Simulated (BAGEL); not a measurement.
**C6H5Cl (chlorobenzene): PBE0/6-31G(d) (density fitting with cc-pvqz-jkfit, spherical functions)**

What is the energy change on altering one bond length of C6H5Cl (chlorobenzene) at PBE0/6-31G* (density fitting with cc-pvqz-jkfit, spherical functions)? 

The results are computed with BAGEL 1.2.2.

3 further runs of the same task are left out: 3 set aside as unsound or not needed. Runs told in other sessions of the task aren't counted.

**Measured values to compare with.**

NIST CCCBDB quotes, for the gas: dipole moment 1.69 D.

How close the calculation comes is told below.

### Step 1. The molecule

The species is C6H5Cl (12 atoms), meant as a singlet with charge 0. As SMILES, `Clc1ccccc1`. The coordinates come from a PBE0-D4/def2-TZVP relaxation.

Bond lengths: Cl1–C2 1.729 Å, C2–C3 1.386 Å, C3–C4 1.386 Å, C4–C5 1.387 Å, C5–C6 1.387 Å, C2–C7 1.386 Å, C6–C7 1.386 Å, C3–H8 1.083 Å, C4–H9 1.084 Å, C5–H10 1.083 Å, C6–H11 1.084 Å, C7–H12 1.083 Å. Some angles: Cl1–C2–C3 119.4°, Cl1–C2–C7 119.4°, C3–C2–C7 121.2°, C2–C3–C4 119.1°, C3–C4–C5 120.5°, C4–C5–C6 119.7°, C5–C6–C7 120.5°, C2–C7–C6 119.1°, C2–C3–H8 119.8°, C4–C3–H8 121.1°.

### Step 2. A single-point energy at PBE0/6-31G(d) (density fitting with cc-pvqz-jkfit, spherical functions)

Input file input.json:

```json
{ "bagel" : [

{
  "title" : "molecule",
  "basis" : "6-31gs.json",
  "df_basis" : "cc-pvqz-jkfit",
  "angstrom" : true,
  "geometry" : [
    { "atom" : "Cl", "xyz" : [   -0.099170,   -3.033640,   -0.284100 ] },
    { "atom" : "C", "xyz" : [   -0.042960,   -1.313390,   -0.123020 ] },
    { "atom" : "C", "xyz" : [   -0.877820,   -0.687500,    0.788890 ] },
    { "atom" : "C", "xyz" : [   -0.827260,    0.692310,    0.912700 ] },
    { "atom" : "C", "xyz" : [    0.046990,    1.436410,    0.134560 ] },
    { "atom" : "C", "xyz" : [    0.875900,    0.794540,   -0.773430 ] },
    { "atom" : "C", "xyz" : [    0.836210,   -0.584610,   -0.908040 ] },
    { "atom" : "H", "xyz" : [   -1.556480,   -1.277850,    1.391320 ] },
    { "atom" : "H", "xyz" : [   -1.478400,    1.186200,    1.624630 ] },
    { "atom" : "H", "xyz" : [    0.082240,    2.514530,    0.235510 ] },
    { "atom" : "H", "xyz" : [    1.561920,    1.368690,   -1.385360 ] },
    { "atom" : "H", "xyz" : [    1.478800,   -1.095680,   -1.613660 ] }
  ]
},
{
  "title" : "ks",
  "xc_func" : "pbe0"
},
{
  "title" : "print",
  "file" : "orbitals.molden",
  "orbitals" : true
}

]}
```

The basis set 6-31G* is read from a file made from the Basis Set Exchange's data (not shown).

Command:

```sh
$ BAGEL_NUM_THREADS=1 BAGEL input.json > input.out
```

Log:

```text
* using 1 threads per process

  ===============================================================
  ===============================================================

  *** Geometry ***

  { "atom" : "Cl", "xyz" : [     -0.187404,     -5.732749,     -0.536871 ] },
  { "atom" : "C", "xyz" : [     -0.081183,     -2.481947,     -0.232474 ] },
  { "atom" : "C", "xyz" : [     -1.658839,     -1.299187,      1.490786 ] },
  { "atom" : "C", "xyz" : [     -1.563295,      1.308276,      1.724753 ] },
  { "atom" : "C", "xyz" : [      0.088798,      2.714422,      0.254282 ] },
  { "atom" : "C", "xyz" : [      1.655211,      1.501463,     -1.461571 ] },
  { "atom" : "C", "xyz" : [      1.580208,     -1.104753,     -1.715947 ] },
  { "atom" : "H", "xyz" : [     -2.941321,     -2.414787,      2.629214 ] },
  { "atom" : "H", "xyz" : [     -2.793771,      2.241593,      3.070106 ] },
  { "atom" : "H", "xyz" : [      0.155411,      4.751773,      0.445049 ] },
  { "atom" : "H", "xyz" : [      2.951601,      2.586449,     -2.617951 ] },
  { "atom" : "H", "xyz" : [      2.794527,     -2.070535,     -3.049375 ] },

  Number of auxiliary basis functions:     1039

  Since a DF basis is specified, we compute 2- and 3-index integrals:
    o Being stored without compression. Storage requirement is 0.104 GB

  Number of basis functions:      112
  Number of electrons      :       58

    * METHOD: MOLECULE                             1.84

  *** Kohn-Sham DFT ***

    * Removing 26366 points whose weight is below 1.00e-10
    * Grid points: 152506

  === Nuclear Repulsion ===
   317.2917903646

       - DIIS with orbital gradients will be used.

  === KS iteration (pbe0 / 6-31gs.json) ===
      0       -628.74314323          0.15036307           1.30
      1       -592.57680543          0.17310073           1.25
      2       -535.06493282          0.17525651           1.29
      3       -655.52017591          0.14300077           1.25
      4       -678.27534490          0.09274639           1.22
      5       -691.17543391          0.01601479           1.23
      6       -691.24264488          0.01209337           1.23
      7       -691.35899300          0.00623632           1.24
      8       -691.39548794          0.00088700           1.38
      9       -691.39595064          0.00037105           1.27
     10       -691.39613980          0.00008019           1.26
     11       -691.39614494          0.00001929           1.26
     12       -691.39614527          0.00000932           1.25
     13       -691.39614534          0.00000285           1.26
     14       -691.39614535          0.00000148           1.27
     15       -691.39614535          0.00000055           1.26
     16       -691.39614535          0.00000026           1.25
     17       -691.39614535          0.00000007           1.26
     18       -691.39614535          0.00000006           1.25
     19       -691.39614535          0.00000002           1.26
     20       -691.39614535          0.00000001           1.19
    * SCF iteration converged.

    * Permanent dipole moment:
           (   -0.023506,    -0.719729,    -0.067384) a.u.

    * METHOD: KS                                  27.78

    * METHOD: PRINT                                0.03

  ===============================================================
```

Run time: 30 s. Hardware: 1 thread of Arm Neoverse V1, shared host; peak memory 0.83 GiB.

### Step 3. The distorted shape at the same level

Input file input.json:

```json
{ "bagel": [

{
  "title": "molecule",
  "basis": "6-31gs.json",
  "df_basis": "cc-pvqz-jkfit",
  "angstrom": true,
  "geometry": [
    { "atom": "Cl", "xyz": [   -0.144137,   -4.409800,   -0.412960 ] },
    { "atom": "C", "xyz": [   -0.042960,   -1.313390,   -0.123020 ] },
    { "atom": "C", "xyz": [   -0.877820,   -0.687500,    0.788890 ] },
    { "atom": "C", "xyz": [   -0.827260,    0.692310,    0.912700 ] },
    { "atom": "C", "xyz": [    0.046990,    1.436410,    0.134560 ] },
    { "atom": "C", "xyz": [    0.875900,    0.794540,   -0.773430 ] },
    { "atom": "C", "xyz": [    0.836210,   -0.584610,   -0.908040 ] },
    { "atom": "H", "xyz": [   -1.556480,   -1.277850,    1.391320 ] },
    { "atom": "H", "xyz": [   -1.478400,    1.186200,    1.624630 ] },
    { "atom": "H", "xyz": [    0.082240,    2.514530,    0.235510 ] },
    { "atom": "H", "xyz": [    1.561920,    1.368690,   -1.385360 ] },
    { "atom": "H", "xyz": [    1.478800,   -1.095680,   -1.613660 ] }
  ]
},
{ "title": "ks", "xc_func": "pbe0" },
{ "title": "print", "file": "orbitals.molden", "orbitals": true }

]}
```

The basis set 6-31G* is read from a file made from the Basis Set Exchange's data (not shown).

Command:

```sh
$ BAGEL_NUM_THREADS=1 BAGEL input.json > input.out
```

Log:

```text
* using 1 threads per process

  ===============================================================
  ===============================================================

  *** Geometry ***

  { "atom" : "Cl", "xyz" : [     -0.272379,     -8.333314,     -0.780381 ] },
  { "atom" : "C", "xyz" : [     -0.081183,     -2.481947,     -0.232474 ] },
  { "atom" : "C", "xyz" : [     -1.658839,     -1.299187,      1.490786 ] },
  { "atom" : "C", "xyz" : [     -1.563295,      1.308276,      1.724753 ] },
  { "atom" : "C", "xyz" : [      0.088798,      2.714422,      0.254282 ] },
  { "atom" : "C", "xyz" : [      1.655211,      1.501463,     -1.461571 ] },
  { "atom" : "C", "xyz" : [      1.580208,     -1.104753,     -1.715947 ] },
  { "atom" : "H", "xyz" : [     -2.941321,     -2.414787,      2.629214 ] },
  { "atom" : "H", "xyz" : [     -2.793771,      2.241593,      3.070106 ] },
  { "atom" : "H", "xyz" : [      0.155411,      4.751773,      0.445049 ] },
  { "atom" : "H", "xyz" : [      2.951601,      2.586449,     -2.617951 ] },
  { "atom" : "H", "xyz" : [      2.794527,     -2.070535,     -3.049375 ] },

  Number of auxiliary basis functions:     1039

  Since a DF basis is specified, we compute 2- and 3-index integrals:
    o Being stored without compression. Storage requirement is 0.104 GB

  Number of basis functions:      112
  Number of electrons      :       58

    * METHOD: MOLECULE                             1.75

  *** Kohn-Sham DFT ***

    * Removing 24949 points whose weight is below 1.00e-10
    * Grid points: 153923

  === Nuclear Repulsion ===
   278.0262575177

       - DIIS with orbital gradients will be used.

  === KS iteration (pbe0 / 6-31gs.json) ===
      0       -648.39756563          0.13731997           1.21
      1       -615.82478304          0.15590582           1.23
      2       -593.53469537          0.14242684           1.20
      3       -647.87728525          0.15501869           1.23
      4       -684.19486797          0.07194784           1.28
      5       -690.45572142          0.02301104           1.21
      6       -690.32464213          0.02050858           1.20
      7       -690.95265428          0.01244903           1.21
      8       -691.23315006          0.00269945           1.20
      9       -691.24855261          0.00077927           1.22
     10       -691.24881675          0.00052761           1.26
     11       -691.24905225          0.00024430           1.26
     12       -691.24912918          0.00009601           1.24
     13       -691.24913858          0.00005381           1.21
     14       -691.24914180          0.00000928           1.21
     15       -691.24914185          0.00000573           1.22
     16       -691.24914191          0.00000071           1.21
     17       -691.24914191          0.00000020           1.19
     18       -691.24914191          0.00000014           1.23
     19       -691.24914191          0.00000005           1.23
     20       -691.24914191          0.00000005           1.25
     21       -691.24914191          0.00000001           1.28
    * SCF iteration converged.

    * Permanent dipole moment:
           (   -0.094218,    -2.883331,    -0.269986) a.u.

    * METHOD: KS                                  28.22

    * METHOD: PRINT                                0.03

  ===============================================================
```

It took 30 s on 1 thread of Arm Neoverse V1, shared host; peak memory 0.83 GiB.

### Step 4. Outcome

Level: PBE0/6-31G* (density fitting with cc-pvqz-jkfit, spherical functions).

| quantity | value |
| --- | --- |
| first shape: total energy | -691.39615 Eh |
| first shape: dipole moment | 1.84 D |
| first shape: HOMO energy | -6.96 eV |
| first shape: LUMO energy | -0.14 eV |
| first shape: HOMO–LUMO gap | 6.82 eV |
| distorted shape: total energy | -691.24914 Eh |
| distorted shape: dipole moment | 7.36 D |
| distorted shape: HOMO energy | -7.42 eV |
| distorted shape: LUMO energy | -4.93 eV |
| distorted shape: HOMO–LUMO gap | 2.48 eV |
| energy change with the Cl1–C2 bond stretched from 1.729 to 3.112 Å | 4.000 eV |

**Reading.** One bond (distorted shape) is far stretched, which a spin-restricted single reference describes badly; a broken-symmetry solution may lie lower. With the Cl1–C2 bond stretched from 1.729 to 3.112 Å the energy rises by 4.00 eV (92 kcal/mol). The first shape isn't relaxed at this level, so the change isn't measured from a minimum. A restricted reference can't describe the breaking bond well at this length. The measured dipole moment is 1.69 D (NIST CCCBDB); the computed value is 0.15 D (9 %) too high.
